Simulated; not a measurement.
# Ionisation energy and size from Lu⁴⁺ to Hg⁴⁺

How do ionisation energy and radius run along this set of elements? Each needs two runs, the species and its ion; the difference of their energies is the Δ-SCF value.

Program: a radial shooting solver on a logarithmic mesh, Libxc functionals. Level of theory: scalar-relativistic Kohn-Sham, PBE, spin-unpolarised, spherical densities, finite nucleus. These are calculated values, not measurements, unless marked.

## 1. What is computed

| Quantity | Value |
| --- | --- |
| species | Lu⁴⁺, Hf⁴⁺, Ta⁴⁺, W⁴⁺, Re⁴⁺, Os⁴⁺, Ir⁴⁺, Pt⁴⁺, Au⁴⁺, Hg⁴⁺ |
| runs | 20, each species and its next ion |

## 2. Lu⁴⁺, [Xe] 4f13

Input:

```text
Z 71
configuration [Xe] 4f13
relativity scalar-relativistic
functional pbe,pbe
spin unpolarised
nucleus finite rms 5.37 fm
c 137.035999084
```

## 3. Lu⁵⁺, [Xe] 4f12

Settings, as their differences from step 2:

```diff
@@ -1,3 +1,3 @@
 Z 71
-configuration [Xe] 4f13
+configuration [Xe] 4f12
 relativity scalar-relativistic
```

## 4. Hf⁴⁺, [Xe] 4f14

Input:

```text
Z 72
configuration [Xe] 4f14
relativity scalar-relativistic
functional pbe,pbe
spin unpolarised
nucleus finite rms 5.347 fm
c 137.035999084
```

## 5. Hf⁵⁺, [Xe] 4f13

Settings, as their differences from step 4:

```diff
@@ -1,3 +1,3 @@
 Z 72
-configuration [Xe] 4f14
+configuration [Xe] 4f13
 relativity scalar-relativistic
```

## 6. Ta⁴⁺, [Xe] 4f14 5d1

Input:

```text
Z 73
configuration [Xe] 4f14 5d1
relativity scalar-relativistic
functional pbe,pbe
spin unpolarised
nucleus finite rms 5.3507 fm
c 137.035999084
```

## 7. Ta⁵⁺, [Xe] 4f14

Settings, as their differences from step 6:

```diff
@@ -1,3 +1,3 @@
 Z 73
-configuration [Xe] 4f14 5d1
+configuration [Xe] 4f14
 relativity scalar-relativistic
```

## 8. W⁴⁺, [Xe] 4f14 5d2

Input:

```text
Z 74
configuration [Xe] 4f14 5d2
relativity scalar-relativistic
functional pbe,pbe
spin unpolarised
nucleus finite rms 5.3658 fm
c 137.035999084
```

## 9. W⁵⁺, [Xe] 4f14 5d1

Settings, as their differences from step 8:

```diff
@@ -1,3 +1,3 @@
 Z 74
-configuration [Xe] 4f14 5d2
+configuration [Xe] 4f14 5d1
 relativity scalar-relativistic
```

## 10. Re⁴⁺, [Xe] 4f14 5d3

Input:

```text
Z 75
configuration [Xe] 4f14 5d3
relativity scalar-relativistic
functional pbe,pbe
spin unpolarised
nucleus finite rms 5.3698 fm
c 137.035999084
```

## 11. Re⁵⁺, [Xe] 4f14 5d2

Settings, as their differences from step 10:

```diff
@@ -1,3 +1,3 @@
 Z 75
-configuration [Xe] 4f14 5d3
+configuration [Xe] 4f14 5d2
 relativity scalar-relativistic
```

## 12. Os⁴⁺, [Xe] 4f14 5d4

Input:

```text
Z 76
configuration [Xe] 4f14 5d4
relativity scalar-relativistic
functional pbe,pbe
spin unpolarised
nucleus finite rms 5.4126 fm
c 137.035999084
```

## 13. Os⁵⁺, [Xe] 4f14 5d3

Settings, as their differences from step 12:

```diff
@@ -1,3 +1,3 @@
 Z 76
-configuration [Xe] 4f14 5d4
+configuration [Xe] 4f14 5d3
 relativity scalar-relativistic
```

## 14. Ir⁴⁺, [Xe] 4f14 5d5

Input:

```text
Z 77
configuration [Xe] 4f14 5d5
relativity scalar-relativistic
functional pbe,pbe
spin unpolarised
nucleus finite rms 5.4032 fm
c 137.035999084
```

## 15. Ir⁵⁺, [Xe] 4f14 5d4

Settings, as their differences from step 14:

```diff
@@ -1,3 +1,3 @@
 Z 77
-configuration [Xe] 4f14 5d5
+configuration [Xe] 4f14 5d4
 relativity scalar-relativistic
```

## 16. Pt⁴⁺, [Xe] 4f14 5d6

Input:

```text
Z 78
configuration [Xe] 4f14 5d6
relativity scalar-relativistic
functional pbe,pbe
spin unpolarised
nucleus finite rms 5.427 fm
c 137.035999084
```

## 17. Pt⁵⁺, [Xe] 4f14 5d5

Settings, as their differences from step 16:

```diff
@@ -1,3 +1,3 @@
 Z 78
-configuration [Xe] 4f14 5d6
+configuration [Xe] 4f14 5d5
 relativity scalar-relativistic
```

## 18. Au⁴⁺, [Xe] 4f14 5d7

Input:

```text
Z 79
configuration [Xe] 4f14 5d7
relativity scalar-relativistic
functional pbe,pbe
spin unpolarised
nucleus finite rms 5.4371 fm
c 137.035999084
```

## 19. Au⁵⁺, [Xe] 4f14 5d6

Settings, as their differences from step 18:

```diff
@@ -1,3 +1,3 @@
 Z 79
-configuration [Xe] 4f14 5d7
+configuration [Xe] 4f14 5d6
 relativity scalar-relativistic
```

## 20. Hg⁴⁺, [Xe] 4f14 5d8

Input:

```text
Z 80
configuration [Xe] 4f14 5d8
relativity scalar-relativistic
functional pbe,pbe
spin unpolarised
nucleus finite rms 5.4648 fm
c 137.035999084
```

## 21. Hg⁵⁺, [Xe] 4f14 5d7

Settings, as their differences from step 20:

```diff
@@ -1,3 +1,3 @@
 Z 80
-configuration [Xe] 4f14 5d8
+configuration [Xe] 4f14 5d7
 relativity scalar-relativistic
```

What does the calculation give? Wanted: for each run, species; configuration; Δ-SCF; NIST; −ε(HOMO); its level; widest level; its <r>.

The runs gave:

```csv
species,configuration,Δ-SCF (eV),NIST (eV),−ε(HOMO) (eV),its level,widest level,its <r> (bohr)
Lu⁴⁺,[Xe] 4f13,69.268,66.8 (semi-emp.),57.563,4f,5p,1.32
Hf⁴⁺,[Xe] 4f14,69.727,68.37 (semi-emp.),57.920,4f,5p,1.30
Ta⁴⁺,[Xe] 4f14 5d1,47.555,48.27 (semi-emp.),41.150,5d,5d,1.73
W⁴⁺,[Xe] 4f14 5d2,50.099,51.6 (semi-emp.),43.507,5d,5d,1.66
Re⁴⁺,[Xe] 4f14 5d3,52.625,52 (theory),45.845,5d,5d,1.60
Os⁴⁺,[Xe] 4f14 5d4,55.132,55 (theory),48.162,5d,5d,1.54
Ir⁴⁺,[Xe] 4f14 5d5,57.618,57 (theory),50.456,5d,5d,1.48
Pt⁴⁺,[Xe] 4f14 5d6,60.083,56 (theory),52.730,5d,5d,1.43
Au⁴⁺,[Xe] 4f14 5d7,62.530,60 (theory),54.986,5d,5d,1.38
Hg⁴⁺,[Xe] 4f14 5d8,64.961,61.2 (exp.),57.226,5d,5d,1.34
```

Reference values: NIST Atomic Spectra Database (exp. measured, semi-emp. semi-empirical, theory a theoretical value adopted there). By these runs, which need not match the measured order, Hf⁴⁺ holds its electron most tightly (69.727 eV) and Ta⁴⁺ least (47.555 eV); the widest outer orbital is the 5d of Ta⁴⁺. The Δ-SCF values miss the measured or semi-empirical entries by +1.5 % in the signed mean; the largest miss is +6.1 % (Hg⁴⁺). For Lu⁴⁺, Hf⁴⁺ the highest level isn't the widest one, so −ε(HOMO) and <r> belong to different orbitals, and Δ-SCF follows the ion's typed configuration. Spin polarisation and multiplet splitting are left out, so open shells lie too high by an amount that depends on their filling. Spin-orbit splitting is averaged out at the scalar-relativistic level.

**Sources of the measured values.**

NIST Atomic Spectra Database reports: ionisation energy of Hg⁴⁺ 61.2 ± 0.2 eV.

Timing: 20 timed runs behind this took 0.17 to 0.2 s of wall time each (median 0.19 s), on one thread (processor not recorded).
